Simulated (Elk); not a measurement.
# TaIn2S2 in Elk: single point with PBE

Aim: the single point of TaIn2S2 with PBE.

Program: Elk 11.2.3 (patched build). These are calculated values, not measurements. Logs are shortened: lines on timing, memory, paths and dates and some standing lists are left out, and cuts for length are marked.

### 1 The cell of the first run

The cell holds a slab with vacuum, 5 atoms: a = 3.316 Å, b = 3.316 Å, c = 23.830 Å, α = 90.00°, β = 90.00°, γ = 120.00°.

### 2 Single point, PBE (the (0 0 1) slab of TaInS2, cut from the database cell, not relaxed)

elk.in

```
tasks
  0
  33
  43
  53

xctype
  20

rgkmax
  8.0

gmaxvr
  14.0

lmaxapw
  9

lmaxo
  8

nrmtscf
  1.5

nempty
  8

epspot
  1e-06

epsengy
  1e-05

maxscl
  120

stype
  3

swidth
  0.001837466

tforce
  .true.

plot3d
  0 0 0
  1 0 0
  0 1 0
  0 0 1
  12 12 86

tshift
  .false.

sppath
  './'

avec
  6.26586079451 0.00000000000 0.00000000000
  -3.13293039726 5.42639462452 0.00000000000
  0.00000000000 0.00000000000 45.03294109989

atoms
  3
  'In.in'
  2
  0.6666666700 0.3333333400 0.3147239685   0.000 0.000 0.000
  0.6666666700 0.3333333400 0.6852760315   0.000 0.000 0.000
  'S.in'
  2
  0.6666666700 0.3333333400 0.4348229529   0.000 0.000 0.000
  0.6666666700 0.3333333400 0.5651770471   0.000 0.000 0.000
  'Ta.in'
  1
  0.0000000000 0.0000000000 0.5000000000   0.000 0.000 0.000

ngridk
  6 6 1
```

In.in

```
 'In'                                       : spsymb
 'indium'                                   : spname
  -49.0000                                  : spzn
   209300.4102                              : spmass
  0.285714E-06    2.2700    54.7600    600    : rminsp, rmt, rmaxsp, nrmt
  16                                        : nstsp
   1   0   1   2.00000  T                   : nsp, lsp, ksp, occsp, spcore
   2   0   1   2.00000  T
   2   1   1   2.00000  T
   2   1   2   4.00000  T
   3   0   1   2.00000  T
   3   1   1   2.00000  T
   3   1   2   4.00000  T
   3   2   2   4.00000  T
   3   2   3   6.00000  T
   4   0   1   2.00000  T
   4   1   1   2.00000  F
   4   1   2   4.00000  F
   4   2   2   4.00000  F
   4   2   3   6.00000  F
   5   0   1   2.00000  F
   5   1   1   1.00000  F
   1                                        : apword
    0.1500   0  F                           : apwe0, apwdm, apwve
   0                                        : nlx
   5                                        : nlorb
   0   2                                    : lorbl, lorbord
    0.1500   0  F                           : lorbe0, lorbdm, lorbve
    0.1500   1  F
   1   2                                    : lorbl, lorbord
    0.1500   0  F                           : lorbe0, lorbdm, lorbve
    0.1500   1  F
   2   2                                    : lorbl, lorbord
    0.1500   0  F                           : lorbe0, lorbdm, lorbve
    0.1500   1  F
   1   2                                    : lorbl, lorbord
    0.1500   0  F                           : lorbe0, lorbdm, lorbve
   -2.7840   0  T
   2   2                                    : lorbl, lorbord
    0.1500   0  F                           : lorbe0, lorbdm, lorbve
   -0.6687   0  T
```

S.in

```
 'S'                                        : spsymb
 'sulphur'                                  : spname
  -16.0000                                  : spzn
   58450.91931                              : spmass
  0.500000E-06    1.9200    35.5775    400    : rminsp, rmt, rmaxsp, nrmt
   7                                        : nstsp
   1   0   1   2.00000  T                   : nsp, lsp, ksp, occsp, spcore
   2   0   1   2.00000  T
   2   1   1   2.00000  T
   2   1   2   4.00000  T
   3   0   1   2.00000  F
   3   1   1   2.00000  F
   3   1   2   2.00000  F
   1                                        : apword
    0.1500   0  F                           : apwe0, apwdm, apwve
   0                                        : nlx
  4    : nlorb
   0   2                                    : lorbl, lorbord
    0.1500   0  F                           : lorbe0, lorbdm, lorbve
    0.1500   1  F
   1   2                                    : lorbl, lorbord
    0.1500   0  F                           : lorbe0, lorbdm, lorbve
    0.1500   1  F
   0   2                                    : lorbl, lorbord
    0.1500   0  F                           : lorbe0, lorbdm, lorbve
   -0.6346   0  T
   2   2
    0.3000   0  F
    0.3000   1  F
```

Ta.in

```
 'Ta'                                       : spsymb
 'tantalum'                                 : spname
  -73.0000                                  : spzn
   329847.8435                              : spmass
  0.234082E-06    2.4400    44.8877    700    : rminsp, rmt, rmaxsp, nrmt
  21                                        : nstsp
   1   0   1   2.00000  T                   : nsp, lsp, ksp, occsp, spcore
   2   0   1   2.00000  T
   2   1   1   2.00000  T
   2   1   2   4.00000  T
   3   0   1   2.00000  T
   3   1   1   2.00000  T
   3   1   2   4.00000  T
   3   2   2   4.00000  T
   3   2   3   6.00000  T
   4   0   1   2.00000  T
   4   1   1   2.00000  T
   4   1   2   4.00000  T
   4   2   2   4.00000  T
   4   2   3   6.00000  T
   4   3   3   6.00000  F
   4   3   4   8.00000  F
   5   0   1   2.00000  F
   5   1   1   2.00000  F
   5   1   2   4.00000  F
   5   2   2   3.00000  F
   6   0   1   2.00000  F
   1                                        : apword
    0.1500   0  F                           : apwe0, apwdm, apwve
   0                                        : nlx
   7                                        : nlorb
   0   2                                    : lorbl, lorbord
    0.1500   0  F                           : lorbe0, lorbdm, lorbve
    0.1500   1  F
   1   2                                    : lorbl, lorbord
    0.1500   0  F                           : lorbe0, lorbdm, lorbve
    0.1500   1  F
   2   2                                    : lorbl, lorbord
    0.1500   0  F                           : lorbe0, lorbdm, lorbve
    0.1500   1  F
   3   2                                    : lorbl, lorbord
    0.1500   0  F                           : lorbe0, lorbdm, lorbve
    0.1500   1  F
   3   2                                    : lorbl, lorbord
    0.1500   0  F                           : lorbe0, lorbdm, lorbve
   -0.8655   0  T
   0   2                                    : lorbl, lorbord
    0.1500   0  F                           : lorbe0, lorbdm, lorbve
   -2.6690   0  T
   1   2                                    : lorbl, lorbord
    0.1500   0  F                           : lorbe0, lorbdm, lorbve
   -1.3498   0  T
```

Potentials or basis: APW+lo.

Started as:

```
> OMP_NUM_THREADS=8 elk
```

INFO.OUT:

```text
┌─────────────────────────┐
│ Elk code version 11.2.3 │
└─────────────────────────┘

All units are atomic (Hartree, Bohr, etc.)

┌─────────────────────────────────────────────────┐
│ Ground-state run starting from atomic densities │
└─────────────────────────────────────────────────┘

Lattice vectors :
   6.265860795       0.000000000       0.000000000
  -3.132930397       5.426394625       0.000000000
   0.000000000       0.000000000       45.03294110

Reciprocal lattice vectors :
   1.002764905      0.5789465881      -0.000000000
   0.000000000       1.157893176       0.000000000
   0.000000000      -0.000000000      0.1395242050

Unit cell volume      :    1531.166531
Brillouin zone volume :   0.1620008068

Muffin-tin inner radius fraction :   0.1000000000E-01

Nuclei treated as point charges

Species : 1 (In)
 parameters loaded from : In.in
 name : indium
 nuclear charge    :   -49.00000000
 electronic charge :    49.00000000
 atomic mass :    209300.4102
 muffin-tin radius :    2.270000000
 number of radial points in muffin-tin :    897
 inner part over the whole radius :   0.9863424947E-02
 number on inner part of muffin-tin    :    643
 approximate nuclear radius :   0.8768807633E-04
 number of mesh points to nuclear radius :    338
 atomic positions (lattice), magnetic fields (Cartesian) :
  1 :   0.66666667  0.33333334  0.31472397    0.00000000  0.00000000  0.00000000
  2 :   0.66666667  0.33333334  0.68527603    0.00000000  0.00000000  0.00000000

Species : 2 (S)
 parameters loaded from : S.in
 name : sulphur
 nuclear charge    :   -16.00000000
 electronic charge :    16.00000000
 atomic mass :    58450.91931
 muffin-tin radius :    1.920000000
 number of radial points in muffin-tin :    597
 inner part over the whole radius :   0.9824051677E-02
 number on inner part of muffin-tin    :    420
 approximate nuclear radius :   0.6195814986E-04
 number of mesh points to nuclear radius :    201
 atomic positions (lattice), magnetic fields (Cartesian) :
  1 :   0.66666667  0.33333334  0.43482295    0.00000000  0.00000000  0.00000000
  2 :   0.66666667  0.33333334  0.56517705    0.00000000  0.00000000  0.00000000

Species : 3 (Ta)
 parameters loaded from : Ta.in
 name : tantalum
 nuclear charge    :   -73.00000000
 electronic charge :    73.00000000
 atomic mass :    329847.8435
 muffin-tin radius :    2.440000000
 number of radial points in muffin-tin :   1049
 inner part over the whole radius :   0.9897679402E-02
 number on inner part of muffin-tin    :    757
 approximate nuclear radius :   0.1005189763E-03
 number of mesh points to nuclear radius :    410
 atomic positions (lattice), magnetic fields (Cartesian) :
  1 :   0.00000000  0.00000000  0.50000000    0.00000000  0.00000000  0.00000000

Total number of atoms per unit cell :    5
Total muffin-tin volume :    218.1384798
 ratio of muffin-tin to unit cell volume :   0.1424655485

Spin treatment :
 spin-unpolarised

Number of Bravais lattice symmetries :   24
Number of crystal symmetries         :   12
Crystal has no inversion symmetry
Complex Hermitian eigensolver will be used

k-point grid :      6     6     1
[... 105 lines left out ...]

Energies :
 Fermi                       :     0.89836286469344E-03
 sum of occupied eigenvalues :     -17147.745032034
 electron kinetic            :      30698.159669246
 core electron kinetic       :      29670.678579714
 Coulomb                     :     -58204.453438861
 Coulomb potential           :     -46899.463806762
 nuclear-nuclear             :      6066.4431759490
 electron-nuclear            :     -81663.400644865
 Madelung                    :     -34754.721535479
 xc potential                :     -946.44089451825
 exchange                    :     -677.90951898204
 correlation                 :     -10.951906418893
 electron entropic           :    -0.19404435995282E-02
 total energy                :     -28195.157135459
[... 12 lines left out ...]
 interstitial                :    11.73000349
 muffin-tins (core leakage)
  species : 1 (In)
   atom 1                    :    46.47258824     (  0.8324829471E-03)
   atom 2                    :    46.47258824     (  0.8324829471E-03)
  species : 2 (S)
   atom 1                    :    13.86200809     (  0.4530161157E-03)
   atom 2                    :    13.86200809     (  0.4530161157E-03)
  species : 3 (Ta)
   atom 1                    :    70.60080386     (  0.2028290787E-05)
 total in muffin-tins        :    191.2699965
 total calculated charge     :    202.9969855
 total charge                :    203.0000000
 error                       :   0.3014467263E-02

RMS change in Kohn-Sham potential (target) :   0.3182907880     (  0.1000000000E-05)
Absolute change in total energy (target)   :   0.9029427591     (  0.1000000000E-04)

[... 16 loops left out; their totals and residuals stand in TOTENERGY.OUT and RMSDVS.OUT ...]

┌──────────────────┐
│ Loop number : 19 │
└──────────────────┘

Energies :
 Fermi                       :     0.69670516313374E-01
 sum of occupied eigenvalues :     -17133.736758791
 electron kinetic            :      30705.439570555
 core electron kinetic       :      29669.495717374
 Coulomb                     :     -58207.599516549
 Coulomb potential           :     -46939.687504103
 nuclear-nuclear             :      6066.4431759490
 electron-nuclear            :     -81629.335828168
 Madelung                    :     -34737.755764498
 xc potential                :     -899.48882524323
 exchange                    :     -678.02637222400
 correlation                 :     -10.951125571798
 electron entropic           :    -0.18274757145423E-02
 total energy                :     -28191.139271266
[... 12 lines left out ...]
 interstitial                :    11.82881374
 muffin-tins (core leakage)
  species : 1 (In)
   atom 1                    :    46.57078934     (  0.8160224680E-03)
   atom 2                    :    46.57078934     (  0.8160224680E-03)
  species : 2 (S)
   atom 1                    :    13.68473893     (  0.4524866060E-03)
   atom 2                    :    13.68473893     (  0.4524866060E-03)
  species : 3 (Ta)
   atom 1                    :    70.66012972     (  0.1881704549E-05)
 total in muffin-tins        :    191.1711863
 total calculated charge     :    202.9970349
 total charge                :    203.0000000
 error                       :   0.2965108711E-02

RMS change in Kohn-Sham potential (target) :   0.3479008363E-06 (  0.1000000000E-05)
Absolute change in total energy (target)   :   0.5558937119E-05 (  0.1000000000E-04)

Convergence targets achieved

┌──────────────────┐
│ Loop number : 20 │
└──────────────────┘

Energies :
 Fermi                       :     0.69670435807343E-01
 sum of occupied eigenvalues :     -17133.736770426
 electron kinetic            :      30705.439547974
 core electron kinetic       :      29669.495706633
 Coulomb                     :     -58207.599513111
 Coulomb potential           :     -46939.687487655
 nuclear-nuclear             :      6066.4431759490
 electron-nuclear            :     -81629.335837977
 Madelung                    :     -34737.755769283
 xc potential                :     -899.48883074478
 exchange                    :     -678.02637215426
 correlation                 :     -10.951125566245
 electron entropic           :    -0.18274756862109E-02
 total energy                :     -28191.139290333
[... 12 lines left out ...]
 interstitial                :    11.82881367
 muffin-tins (core leakage)
  species : 1 (In)
   atom 1                    :    46.57078936     (  0.8160224846E-03)
   atom 2                    :    46.57078936     (  0.8160224846E-03)
  species : 2 (S)
   atom 1                    :    13.68473910     (  0.4524865916E-03)
   atom 2                    :    13.68473910     (  0.4524865916E-03)
  species : 3 (Ta)
   atom 1                    :    70.66012941     (  0.1881706879E-05)
 total in muffin-tins        :    191.1711863
 total calculated charge     :    202.9970349
 total charge                :    203.0000000
 error                       :   0.2965108662E-02

┌──────────────────────────────┐
│ Self-consistent loop stopped │
└──────────────────────────────┘

Warning : core states of species 1 leak from the muffin-tin :   0.8160224846E-03

Warning : core states of species 2 leak from the muffin-tin :   0.4524865916E-03

Wrote STATE.OUT

Warning : forces can be off the total's slope at a low rgkmax or by a GGA

Forces :
 species :    1 (In)
  atom :    1
   Hellmann-Feynman          :    -0.00000000    0.00000000   -0.19595979
   IBS                       :     0.00000000   -0.00000000    0.20097155
   total force               :    -0.00000000    0.00000000    0.00501176
   total magnitude           :     0.00501176
  atom :    2
   Hellmann-Feynman          :    -0.00000000    0.00000000    0.19595979
   IBS                       :     0.00000000   -0.00000000   -0.20097155
   total force               :    -0.00000000    0.00000000   -0.00501176
   total magnitude           :     0.00501176
 species :    2 (S)
  atom :    1
   Hellmann-Feynman          :    -0.00000000    0.00000000   -0.22295046
   IBS                       :     0.00000000   -0.00000000    0.21339732
   total force               :    -0.00000000   -0.00000000   -0.00955314
   total magnitude           :     0.00955314
  atom :    2
   Hellmann-Feynman          :    -0.00000000    0.00000000    0.22295046
   IBS                       :     0.00000000   -0.00000000   -0.21339732
   total force               :    -0.00000000   -0.00000000    0.00955314
   total magnitude           :     0.00955314
 species :    3 (Ta)
  atom :    1
   Hellmann-Feynman          :     0.00000000    0.00000000    0.00000000
   IBS                       :    -0.00000000   -0.00000000    0.00000000
   total force               :     0.00000000   -0.00000000    0.00000000
   total magnitude           :     0.00000000
```

It took 2.3 min on 8 threads of Arm Neoverse V2, shared host; peak memory 1.3 GiB.

What came out:

```
Free energy                          : -767119.9799 eV
Largest force                        : 0.491 eV/Å
Band gap on the k mesh               : none (metal or under the smearing width)
Work function                        : 3.46 eV
Density of states at the Fermi level : 6.79 states/eV per cell
```

Forces on the atoms (eV/Å):
```
In   0.000  0.000  0.258
S    0.000  0.000 -0.491
Ta   0.000  0.000  0.000
S    0.000  0.000  0.491
In   0.000  0.000 -0.258
```

Caveat: the k mesh is coarse (spacing up to 0.36 Å⁻¹), so the values aren't converged; levels beside a vacuum are less certain in this program; with lmaxo under 10 this program's forces and energies of distorted or low-symmetry cells aren't converged; forces at this basis size can be off by some per cent; some core charge leaks from the spheres. Spin-orbit coupling is left out, which matters for the levels of Ta.
